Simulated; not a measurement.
# ScSi2: a trial structure relaxed, part 2 of 2

Where does this trial cell of ScSi2 go when cell and atoms are let free?

DFT PBE, scalar-relativistic, plane waves, PAW. The steps go on from the part before.

## (4) Spin check on a coarse mesh

input.yaml reads:

```yaml
crystal:
  lattice:
    - [0.0, 3.5954006029, 3.5954006029]
    - [3.5954006029, 0.0, 3.5954006029]
    - [3.5954006029, 3.5954006029, 0.0]
  atoms:
    - { symbol: Sc, position: [0.0, 0.0, 0.0], spin: 1.0 }
    - { symbol: Sc, position: [0.25, 0.25, 0.25], spin: 1.0 }
    - { symbol: Si, position: [0.625, 0.625, 0.125] }
    - { symbol: Si, position: [0.625, 0.625, 0.625] }
    - { symbol: Si, position: [0.625, 0.125, 0.625] }
    - { symbol: Si, position: [0.125, 0.625, 0.625] }
basis:
  ecutwfc: 420
kpoints:
  mp_grid: { grid: [4, 4, 4] }
hamiltonian:
  xc: pbe
scf:
  occupations: { method: gaussian, width: 0.1 }
  lower_state_search: "off"
output:
  forces: true
  stress: true
  eigenvalues: true
  populations: true
magnetization:
  spin_polarized: true
```

Launch:

```
> dft run input.yaml --threads 1 --pin off --max-ram 2560MiB --backend cpu --events-out ev --progress --plain --runs-dir out
```

Log:

```text
[... 55 lines left out ...]
SCF 1 converged in 19 iterations: F = -6816.550922 eV  dr2 = 3.64e-12
SCF converged after 19 iterations
Magnetization: -0.0000 μB (19.0000 up, 19.0000 down)
Absolute magnetization: 0.0000 μB (∫|ρ↑−ρ↓|, with the PAW one-centre terms)
Spin contamination: 0.0000 ħ² per cell (⟨S²⟩ above its minimum at these occupations)
Per-site moments (μB) at R_I (Å): [(-5.1197106365741565e-6, 1.2297238357425542), (-5.119710636865273e-6, 1.2297238357425542), (-2.165586073253185e-6, 1.0487120107995265), (-2.1655860734220607e-6, 1.0487120107995265), (-2.1655860731927295e-6, 1.0487120107995265), (-2.1655860732461692e-6, 1.0487120107995265)]
Free energy (F): -6816.550922 eV
Harris-Foulkes:  -6816.550922 eV  (|F-HF|=1.27e-11)
Internal energy: -6816.510255 eV  (E = F + TS)
E sigma→0 (E₀):  -6816.530589 eV
Entropy (-TS):   -0.040667 eV (-6.778 meV/atom)
Fermi energy:    12.290752 eV
--- Per-component energies (eV) ---
  E_band       = -183.858039
  E_kinetic    = 699.386613
  E_local      = -1717.717723  (includes V_loc(G=0)·N_el)
  E_nonlocal   = 266.588792
  E_hartree    = 633.380151
  E_xc         = -437.121966
  E_vxc        = -455.913183  (∫ρ·V_xc dr)
  E_paw        = -3962.218445  (= ΣΔE_a)
  E_vpaw       = -242.962894  (= ΣTr[D̂ρ^β])
  E_aug_tail   = 0.000045  (compensation charges beyond the density's cutoff)
  E_ewald      = -2298.807723
  E_smearing   = -0.040667  (= −TS)
  E_closure    = -0.000000  (closes the sum)
  Σ components = -6816.550922   (vs F -6816.550922, Δ=0.00e0)
--- Forces (eV/Å), atoms counted from 1 ---
  atom   1  Sc     0.00000000     0.00000000     0.00000000
  atom   2  Sc    -0.00000000     0.00000000     0.00000000
  atom   3  Si     0.00000000    -0.00000000    -0.00000000
  atom   4  Si     0.00000000    -0.00000000    -0.00000000
  atom   5  Si    -0.00000000     0.00000000     0.00000000
  atom   6  Si    -0.00000000     0.00000000     0.00000000
  max |Σ_I F_I| component: 7.89e-31 eV/Å
--- Stress (GPa, compression-positive) ---
        0.061556       0.000000       0.000000
        0.000000       0.061556       0.000000
        0.000000       0.000000       0.061556
  P = ⅓ Tr σ = 0.0616 GPa (0.616 kbar)
--- Band table (eV; the first three rows and the last of 16) ---
  k-point 0 ↑: bands = ["-37.2385", "-37.1645", "-15.9822", "-15.9822", "-15.9822", "-15.8101", "-15.8101", "-15.8101", "-1.2621", "4.8855", "6.4115", "6.4115", "6.4115", "7.2435", "7.2435", "7.2435", "8.4157", "8.4157", "11.4611", "13.4334", "13.4334", "13.4334", "14.8457", "14.8457", "15.1215", "15.1215"]
  k-point 1 ↑: bands = ["-37.2307", "-37.1722", "-15.9945", "-15.9945", "-15.9866", "-15.8115", "-15.7982", "-15.7982", "-0.8145", "3.1663", "5.7247", "5.7247", "6.0546", "7.7683", "7.7683", "9.3284", "9.3284", "9.3378", "12.2675", "12.9026", "13.4477", "13.4477", "13.8709", "13.8709", "14.9074", "14.9074"]
  k-point 2 ↑: bands = ["-37.2199", "-37.1829", "-16.0055", "-16.0055", "-15.9928", "-15.8110", "-15.7877", "-15.7877", "-0.0437", "1.7137", "5.3616", "5.3616", "5.8327", "8.0087", "8.0087", "10.6794", "10.6794", "11.1142", "12.0479", "12.4014", "12.4014", "13.8843", "13.8843", "14.2150", "14.6862", "14.9126"]
  k-point 7 ↓: bands = ["-37.2014", "-37.2014", "-16.0317", "-16.0317", "-15.8994", "-15.8994", "-15.7661", "-15.7661", "0.9108", "0.9108", "4.3489", "4.3489", "8.2349", "8.2349", "8.5860", "8.5860", "11.2190", "11.2190", "12.5616", "12.5616", "13.1894", "13.1894", "13.6578", "13.6578", "14.9409", "14.9409"]
--- Löwdin populations: 6 sites ---
  site symbol       q [e]    m [muB]
     0     Sc     10.5889    -0.0000
     1     Sc     10.5889    -0.0000
     2     Si      4.0708    -0.0000
     3     Si      4.0708    -0.0000
     4     Si      4.0708    -0.0000
     5     Si      4.0708    -0.0000
  spilling = 0.014188 (of n_electrons = 38.000000)
```

Run time: 5.4 s. Hardware: 1 thread of Arm Neoverse V2, shared host; peak memory 0.35 GiB.

Per atom:

| atom | Löwdin electrons |
| --- | --- |
| Sc1 | 10.59 |
| Sc2 | 10.59 |
| Si3 | 4.07 |
| Si4 | 4.07 |
| Si5 | 4.07 |
| Si6 | 4.07 |

The Löwdin counts miss 0.54 of the 38 electrons, which the atomic orbitals do not span, so they are no charges.

The same cell is solved with trial moments on Sc. The largest site moment that stays is 0.00 μB and the cell's total 0.00 μB. The workflow keeps spin only above 0.25 μB on a site, so the next run goes without spin.

## (5) Final relaxation

The end of the coarse run is made exact in the group found at a tolerance of 0.06 Å and reduced to its primitive cell.

input.yaml reads:

```yaml
crystal:
  lattice:
    - [0.0, 3.5954006029, 3.5954006029]
    - [3.5954006029, 0.0, 3.5954006029]
    - [3.5954006029, 3.5954006029, 0.0]
  atoms:
    - { symbol: Sc, position: [0.0, 0.0, 0.0] }
    - { symbol: Sc, position: [0.25, 0.25, 0.25] }
    - { symbol: Si, position: [0.625, 0.625, 0.125] }
    - { symbol: Si, position: [0.625, 0.625, 0.625] }
    - { symbol: Si, position: [0.625, 0.125, 0.625] }
    - { symbol: Si, position: [0.125, 0.625, 0.625] }
basis:
  ecutwfc: 420
kpoints:
  mp_grid: { grid: [10, 10, 10] }
hamiltonian:
  xc: pbe
scf:
  occupations: { method: gaussian, width: 0.1 }
output:
  forces: true
  stress: true
  eigenvalues: true
relax:
  adjacent_minimum: "off"
  f_tol: 0.01
  max_steps: 80
  cell: { stress_tol: 0.05 }
```

Launch:

```
> dft run input.yaml --threads 1 --pin off --max-ram 2560MiB --backend cpu --events-out ev --progress --plain --runs-dir out
```

Log:

```text
Warning: RAYON_NUM_THREADS=1 ignored (pool sized by the plan → 1); use --threads N
[... 9 set-up lines as earlier in the session ...]
Crystal: 6 atoms, lattice volume = 92.955 Å³
Basis set: ecut = 420 eV, 1837 PW (Γ), exchange–correlation on 72×72×72 points (8 copies of the dense FFT grid, shifted against one another)
Bands: 25, of which v1, the nominal top of the filled ones, is band 19 counted from 1 (18 counted from 0)
[... 1 set-up line as earlier in the session ...]
Space group: Fd-3m (ITA 227), of the structure as read, at distance tolerance 4.5e-5 Å
k-points: 47 of 1000
[... 8 set-up lines as earlier in the session ...]
SCF iter   1: F=—  HF=-6816.594049 eV  |F-HF|=—  |Δ(HF+E_count)|=         —  Δρ=4.18e-3  dr2=3.54e-2  ethr=1.77e-3  ⟨swp⟩=6.1  Hψ=5965  notcnv=0
preconditioner: auto → Kerker (q_TF=auto, 2.350 Å⁻¹)  [metal: Δε(μ)=0.020 eV  Ē_g=6.459 eV  σ=0.100 eV  W_gap=0.11  n_scr=14 (ndim 8)  ℏωp=18.1 eV  f_vac=0.000  D(μ)=6.60/eV (n_scr^D=64)]
SCF iter   2: F=—  HF=-6816.590346 eV  |F-HF|=—  |Δ(HF+E_count)|=   3.70e-3  Δρ=2.13e-3  dr2=6.07e-3  ethr=9.30e-5  ⟨swp⟩=1.1  Hψ=1554  notcnv=0
SCF iter   3: F=—  HF=-6816.590164 eV  |F-HF|=—  |Δ(HF+E_count)|=   1.83e-4  Δρ=5.53e-4  dr2=2.12e-4  ethr=1.60e-5  ⟨swp⟩=2.1  Hψ=1345  notcnv=0
SCF iter   4: F=—  HF=-6816.590197 eV  |F-HF|=—  |Δ(HF+E_count)|=   3.33e-5  Δρ=9.43e-5  dr2=1.22e-5  ethr=5.58e-7  ⟨swp⟩=2.2  Hψ=1528  notcnv=0
SCF iter   5: F=—  HF=-6816.590199 eV  |F-HF|=—  |Δ(HF+E_count)|=   1.75e-6  Δρ=1.41e-5  dr2=3.46e-7  ethr=3.20e-8  ⟨swp⟩=2.0  Hψ=1326  notcnv=0
SCF iter   6: F=-6816.590199 eV  HF=-6816.590199 eV  |F-HF|=2.34e-10  |Δ(HF+E_count)|=   2.20e-8  Δρ=1.69e-6  dr2=1.92e-9  ethr=2.63e-10  ⟨swp⟩=7.2  Hψ=4820  notcnv=0
SCF 1 converged in 6 iterations: F = -6816.590199 eV  dr2 = 1.92e-9
relax step   1: F+E_penalty+E_count = -6816.59019854 eV  Δ(F+E_penalty+E_count) = +0.000e0 eV  max|allowed force component| = 1.301e-18 eV/Å  Δτ_max = 0.0000 Å  P = +1.336 GPa  Ω = 92.955 Å³  (6 SCF iters, dr2 threshold 1.00e-7 eV, accepted)
Crystal: 6 atoms, lattice volume = 94.116 Å³
[... 2 set-up lines as earlier in the session ...]
iter 1 solved again at ethr=4.00e-6 eV; its pass at ethr=3.10e-3 eV (dr2=1.52e-3 eV) is discarded
SCF iter   1: F=—  HF=-6816.595355 eV  |F-HF|=—  |Δ(HF+E_count)|=         —  Δρ=7.93e-4  dr2=1.49e-3  ethr=4.00e-6  ⟨swp⟩=2.2  Hψ=6607  notcnv=0
preconditioner: auto → Kerker (q_TF=auto, 2.346 Å⁻¹)  [metal: Δε(μ)=0.002 eV  Ē_g=6.435 eV  σ=0.100 eV  W_gap=0.01  n_scr=14 (ndim 8)  ℏωp=18.0 eV  f_vac=0.000  D(μ)=6.77/eV (n_scr^D=64)]
SCF iter   2: F=—  HF=-6816.595155 eV  |F-HF|=—  |Δ(HF+E_count)|=   2.00e-4  Δρ=3.75e-4  dr2=3.22e-4  ethr=3.93e-6  ⟨swp⟩=1.1  Hψ=1187  notcnv=0
SCF iter   3: F=—  HF=-6816.595095 eV  |F-HF|=—  |Δ(HF+E_count)|=   6.08e-5  Δρ=6.06e-5  dr2=3.02e-6  ethr=8.46e-7  ⟨swp⟩=2.0  Hψ=1365  notcnv=0
iter 4 did not close the SCF: its close was put off for the readings that it lacked (scf_convergence_deferred on its scf_iter line)
SCF iter   4: F=-6816.595094 eV  HF=-6816.595094 eV  |F-HF|=1.52e-7  |Δ(HF+E_count)|=   7.92e-7  Δρ=1.29e-5  dr2=2.32e-7  ethr=7.95e-9  ⟨swp⟩=2.0  Hψ=1684  notcnv=0
iter 5 did not close the SCF: its close was put off for the readings that it lacked (scf_convergence_deferred on its scf_iter line)
SCF iter   5: F=-6816.595094 eV  HF=-6816.595094 eV  |F-HF|=7.52e-10  |Δ(HF+E_count)|=   2.84e-8  Δρ=1.58e-6  dr2=2.11e-9  ethr=6.11e-10  ⟨swp⟩=2.0  Hψ=1425  notcnv=0
SCF iter   6: F=-6816.595094 eV  HF=-6816.595094 eV  |F-HF|=1.64e-11  |Δ(HF+E_count)|=  3.61e-10  Δρ=2.90e-7  dr2=9.58e-11  ethr=5.55e-12  ⟨swp⟩=1.0  Hψ=3479  notcnv=0
the search or the solves at the SCF's close seem to have found levels that the self-consistency loop had missed (the run counts 1). By its estimate they hold under 1e-12 electrons; where the run keeps them, the occupations were computed again with them
SCF 2 converged in 6 iterations: F = -6816.595094 eV  dr2 = 9.58e-11
relax step   2: F+E_penalty+E_count = -6816.59509375 eV  Δ(F+E_penalty+E_count) = -4.895e-3 eV  max|allowed force component| = 1.503e-17 eV/Å  Δτ_max = 0.0000 Å  P = +0.093 GPa  Ω = 94.116 Å³  energy of the carried Pulay correction = -2.290e-4 eV  (6 SCF iters, dr2 threshold 6.00e-7 eV, accepted)
Crystal: 6 atoms, lattice volume = 94.204 Å³
iter 1 solved again at ethr=2.28e-8 eV; its pass at ethr=3.10e-3 eV (dr2=8.68e-6 eV) is discarded
SCF iter   1: F=—  HF=-6816.595098 eV  |F-HF|=—  |Δ(HF+E_count)|=         —  Δρ=5.98e-5  dr2=8.49e-6  ethr=2.28e-8  ⟨swp⟩=2.9  Hψ=6580  notcnv=0
preconditioner: auto → Kerker (q_TF=auto, 2.345 Å⁻¹)  [metal: Δε(μ)=0.004 eV  Ē_g=6.424 eV  σ=0.100 eV  W_gap=0.02  n_scr=14 (ndim 8)  ℏωp=17.9 eV  f_vac=0.000  D(μ)=6.78/eV (n_scr^D=64)]
SCF iter   2: F=—  HF=-6816.595103 eV  |F-HF|=—  |Δ(HF+E_count)|=   5.41e-6  Δρ=2.81e-5  dr2=1.81e-6  ethr=2.24e-8  ⟨swp⟩=1.1  Hψ=1188  notcnv=0
iter 3 did not close the SCF: its close was put off for the readings that it lacked (scf_convergence_deferred on its scf_iter line)
SCF iter   3: F=-6816.595103 eV  HF=-6816.595103 eV  |F-HF|=1.23e-8  |Δ(HF+E_count)|=   4.07e-7  Δρ=4.69e-6  dr2=2.08e-8  ethr=4.75e-9  ⟨swp⟩=2.0  Hψ=1347  notcnv=0
iter 4 did not close the SCF: its close was put off for the readings that it lacked (scf_convergence_deferred on its scf_iter line)
SCF iter   4: F=-6816.595103 eV  HF=-6816.595103 eV  |F-HF|=1.07e-9  |Δ(HF+E_count)|=   6.78e-9  Δρ=1.11e-6  dr2=1.64e-9  ethr=5.47e-11  ⟨swp⟩=2.0  Hψ=1638  notcnv=0
iter 5 did not close the SCF: its close was put off for the readings that it lacked (scf_convergence_deferred on its scf_iter line)
SCF iter   5: F=-6816.595103 eV  HF=-6816.595103 eV  |F-HF|=1.82e-12  |Δ(HF+E_count)|=  1.95e-10  Δρ=1.25e-7  dr2=1.20e-11  ethr=4.31e-12  ⟨swp⟩=2.1  Hψ=1417  notcnv=0
SCF iter   6: F=-6816.595103 eV  HF=-6816.595103 eV  |F-HF|=2.73e-12  |Δ(HF+E_count)|=  3.64e-12  Δρ=2.32e-8  dr2=4.23e-13  ethr=1.00e-12  ⟨swp⟩=1.0  Hψ=2538  notcnv=0
SCF 3 converged in 6 iterations: F = -6816.595103 eV  dr2 = 4.23e-13
relax step   3: F+E_penalty+E_count = -6816.59510268 eV  Δ(F+E_penalty+E_count) = -8.929e-6 eV  max|allowed force component| = 1.619e-17 eV/Å  Δτ_max = 0.0000 Å  P = +0.002 GPa  Ω = 94.204 Å³  energy of the carried Pulay correction = -2.463e-4 eV  (6 SCF iters, dr2 threshold 2.16e-8 eV, accepted)
[... 1 set-up line as earlier in the session ...]
iter 1 solved again at ethr=4.07e-7 eV; its pass at ethr=3.10e-3 eV (dr2=1.55e-4 eV) is discarded
SCF iter   1: F=—  HF=-6816.595352 eV  |F-HF|=—  |Δ(HF+E_count)|=         —  Δρ=1.65e-5  dr2=3.04e-8  ethr=4.07e-7  ⟨swp⟩=2.7  Hψ=8636  notcnv=0
eigensolver tolerance schedule: the retry pair's looser diagonalisation over-reported the residual by 5085.49 of it (diagonalisation noise at 2.01 of the residual, at the tolerance the schedule requests for it); recorded, not acted on — ethr = c·dr2/N_el stays at c = 1.0e-1
preconditioner: auto → Kerker (q_TF=auto, 2.345 Å⁻¹)  [metal: Δε(μ)=0.003 eV  Ē_g=6.430 eV  σ=0.100 eV  W_gap=0.02  n_scr=14 (ndim 8)  ℏωp=17.9 eV  f_vac=0.000  D(μ)=6.78/eV (n_scr^D=64)]
SCF iter   2: F=—  HF=-6816.595358 eV  |F-HF|=—  |Δ(HF+E_count)|=   5.95e-6  Δρ=8.70e-6  dr2=8.60e-9  ethr=8.01e-11  ⟨swp⟩=2.6  Hψ=2161  notcnv=0
SCF iter   3: F=—  HF=-6816.595358 eV  |F-HF|=—  |Δ(HF+E_count)|=   3.16e-8  Δρ=6.26e-7  dr2=2.27e-10  ethr=2.26e-11  ⟨swp⟩=2.9  Hψ=2089  notcnv=0
iter 4 did not close the SCF: its close was put off for the readings that it lacked (scf_convergence_deferred on its scf_iter line)
SCF iter   4: F=-6816.595358 eV  HF=-6816.595358 eV  |F-HF|=1.91e-11  |Δ(HF+E_count)|=  6.18e-11  Δρ=1.18e-7  dr2=2.35e-11  ethr=1.00e-12  ⟨swp⟩=2.2  Hψ=1549  notcnv=0
iter 5 did not close the SCF: its close was put off for the readings that it lacked (scf_convergence_deferred on its scf_iter line)
SCF iter   5: F=-6816.595358 eV  HF=-6816.595358 eV  |F-HF|=5.46e-12  |Δ(HF+E_count)|=    0.00e0  Δρ=3.22e-8  dr2=1.49e-12  ethr=1.00e-12  ⟨swp⟩=1.0  Hψ=1175  notcnv=0
iter 6 did not close the SCF: its close was put off for the readings that it lacked (scf_convergence_deferred on its scf_iter line)
SCF iter   6: F=-6816.595358 eV  HF=-6816.595358 eV  |F-HF|=0.00e0  |Δ(HF+E_count)|=  1.82e-12  Δρ=4.68e-9  dr2=2.15e-14  ethr=1.00e-12  ⟨swp⟩=1.0  Hψ=1175  notcnv=0
iter 7 did not close the SCF: its close was put off for the readings that it lacked (scf_convergence_deferred on its scf_iter line)
SCF iter   7: F=-6816.595358 eV  HF=-6816.595358 eV  |F-HF|=1.82e-12  |Δ(HF+E_count)|=  3.64e-12  Δρ=1.17e-9  dr2=2.11e-15  ethr=1.00e-12  ⟨swp⟩=1.0  Hψ=1175  notcnv=0
SCF iter   8: F=-6816.595358 eV  HF=-6816.595358 eV  |F-HF|=9.09e-13  |Δ(HF+E_count)|=    0.00e0  Δρ=1.63e-10  dr2=3.98e-17  ethr=1.00e-12  ⟨swp⟩=1.0  Hψ=2538  notcnv=0
SCF 4 converged in 8 iterations: F = -6816.595358 eV  dr2 = 3.98e-17
relax step   4: F+E_penalty+E_count = -6816.59535784 eV  Δ(F+E_penalty+E_count) = -2.552e-4 eV  max|allowed force component| = 1.831e-17 eV/Å  Δτ_max = 0.0000 Å  P = +0.005 GPa  Ω = 94.204 Å³  stress off target by 5.04e-3 GPa  SCF on the basis re-selected at this cell (its energy is not comparable with the rows above)  (8 SCF iters)
basis re-selected at this cell: Δ(F+E_penalty+E_count) = -2.552e-4 eV, ΔP = +0.003 GPa vs the last step (what re-selecting the basis moved, of the pressure what is left beyond the Pulay correction that the steps carried, after the strain that the cell walked since its last selection, with what the two solves' SCF thresholds leave and, on support functions, any second-order correction that the steps lacked; it is no measure of the basis error at this ecutwfc). This SCF's stress stands 5.04e-3 GPa from its target on what of the cell is left free (relax.cell.stress_tol is 5.00e-2 GPa) and its largest allowed force component is 1.83e-17 eV/Å (relax.f_tol is 1.00e-2 eV/Å): within both
SCF converged after 8 iterations
Free energy (F): -6816.595358 eV
Harris-Foulkes:  -6816.595358 eV  (|F-HF|=9.09e-13)
Internal energy: -6816.561465 eV  (E = F + TS)
E sigma→0 (E₀):  -6816.578412 eV
Entropy (-TS):   -0.033892 eV (-5.649 meV/atom)
Fermi energy:    12.143387 eV
--- Per-component energies (eV) ---
  E_band       = -191.192149
  E_kinetic    = 697.340883
  E_local      = -1729.755394  (includes V_loc(G=0)·N_el)
  E_nonlocal   = 267.056215
  E_hartree    = 635.993745
  E_xc         = -436.689967
  E_vxc        = -455.259934  (∫ρ·V_xc dr)
  E_paw        = -3961.903549  (= ΣΔE_a)
  E_vpaw       = -242.561459  (= ΣTr[D̂ρ^β])
  E_aug_tail   = 0.000050  (compensation charges beyond the density's cutoff)
  E_ewald      = -2288.603449
  E_smearing   = -0.033892  (= −TS)
  E_closure    = -0.000000  (closes the sum)
  Σ components = -6816.595358   (vs F -6816.595358, Δ=0.00e0)
--- Forces (eV/Å), atoms counted from 1 ---
  atom   1  Sc     0.00000000    -0.00000000     0.00000000
  atom   2  Sc     0.00000000     0.00000000    -0.00000000
  atom   3  Si    -0.00000000     0.00000000     0.00000000
  atom   4  Si     0.00000000     0.00000000     0.00000000
  atom   5  Si    -0.00000000     0.00000000     0.00000000
  atom   6  Si    -0.00000000     0.00000000    -0.00000000
  max |Σ_I F_I| component: 3.76e-18 eV/Å
--- Stress (GPa, compression-positive) ---
        0.005039       0.000000       0.000000
        0.000000       0.005039       0.000000
        0.000000       0.000000       0.005039
  P = ⅓ Tr σ = 0.0050 GPa (0.050 kbar)
--- Band table (eV; the first three rows and the last of 47) ---
  k-point 0: bands = ["-37.4976", "-37.4278", "-16.2322", "-16.2322", "-16.2322", "-16.0675", "-16.0675", "-16.0675", "-1.3458", "4.7741", "6.2451", "6.2451", "6.2451", "7.1106", "7.1106", "7.1106", "8.2793", "8.2793", "11.2694", "13.2110", "13.2110", "13.2110", "14.6023", "14.6023", "14.8968"]
  k-point 1: bands = ["-37.4963", "-37.4291", "-16.2345", "-16.2345", "-16.2328", "-16.0679", "-16.0653", "-16.0653", "-1.2720", "4.3259", "6.0494", "6.0494", "6.1897", "7.2834", "7.2834", "7.5840", "8.4287", "8.4287", "11.5494", "12.9965", "13.2060", "13.2060", "14.4946", "14.4946", "14.7126"]
  k-point 2: bands = ["-37.4927", "-37.4327", "-16.2404", "-16.2404", "-16.2347", "-16.0687", "-16.0596", "-16.0596", "-1.0573", "3.4850", "5.7234", "5.7234", "6.0184", "7.5314", "7.5314", "8.5917", "8.8685", "8.8685", "12.2124", "12.4667", "13.2111", "13.2111", "13.9789", "13.9789", "14.6640"]
  k-point 46: bands = ["-37.4627", "-37.4627", "-16.2787", "-16.2787", "-16.1531", "-16.1531", "-16.0258", "-16.0258", "0.8019", "0.8019", "4.2546", "4.2546", "7.7164", "7.7164", "8.8298", "8.8298", "11.0361", "11.0361", "12.3247", "12.3247", "12.9142", "12.9142", "13.5019", "13.5019", "14.3489"]
--- Relaxed structure (3 steps of the walk, 3 accepted, 1 SCFs on fresh bases) ---
  F+E_penalty+E_count = -6816.59535784 eV   max|allowed force component| = 1.831e-17 eV/Å   (the final SCF, on the basis selected at the relaxed cell)
  cell:  # Å, volume = 94.2037 Å³
    - [-1.8291589446215029e-34, 3.6114315385233575, 3.6114315385233575]
    - [3.6114315385233575, -2.746723986482779e-34, 3.6114315385233575]
    - [3.6114315385233575, 3.6114315385233575, 3.124896129549248e-35]
  atoms:
    - { symbol: Sc, position: [5.8229846568471375e-36, -3.992098730173142e-36, -1.1457091089190291e-35] }
    - { symbol: Sc, position: [0.25, 0.25, 0.25] }
    - { symbol: Si, position: [0.625, 0.625, 0.125] }
    - { symbol: Si, position: [0.625, 0.625, 0.625] }
    - { symbol: Si, position: [0.625, 0.125, 0.625] }
    - { symbol: Si, position: [0.125, 0.625, 0.625] }
```

Wall time 24 s (1 thread of Arm Neoverse V2, shared host); peak memory 0.41 GiB.

Step by step:

```
step  E - E(step 1) (eV/cell)  largest force component (eV/Å)  pressure (GPa)  volume (Å³)
   1                   0.0000                          0.0000            1.34        92.95
   2                  -0.0049                          0.0000            0.09        94.12
   3                  -0.0049                          0.0000            0.00        94.20
   4                  -0.0052                          0.0000            0.01        94.20
```

Step 1 is the start. Step 4 repeats the geometry before it on a plane-wave basis chosen anew for that cell, so its energy need not be comparable with the rows above.

Lengths and angles in the start's conventional setting:

|  | before | after | change |
| --- | --- | --- | --- |
| a (Å) | 7.191 | 7.223 | +0.4 % |
| b (Å) | 7.191 | 7.223 | +0.4 % |
| c (Å) | 7.191 | 7.223 | +0.4 % |
| volume (Å³/atom) | 15.49 | 15.70 | +1.3 % |
| shortest distance (Å) | 2.542 | 2.554 | +0.4 % |
| space group (0.01 Å) | Fd-3m | Fd-3m | same |

Forces and stress were held to the start's 48 operations: a distortion of lower symmetry was not tested.

## (6) Summary of results

This closing draws on all 2 parts. Changes of volume or cell count from the first structure of part 1.

| quantity | value |
| --- | --- |
| symmetry at the end (tolerance 0.05 Å) | space group Fd-3m (No. 227) |
| conventional cell | a = 7.223 Å, b = 7.223 Å, c = 7.223 Å, α = 90.00°, β = 90.00°, γ = 90.00° |
| volume | 15.70 Å³/atom |
| energy over the elements | -0.29 eV/atom |
| gap on the mesh | none (metal) |

What this shows: The space group Fd-3m (No. 227) is kept, and the volume per atom shrinks by 4.4 % from the first guess. A negative formation energy is needed for stability but isn't enough; other structures and compounds were not set against it here. No finished test with a distortion of lower symmetry is shown, so the end may be a saddle point. Other magnetic orders were not searched.
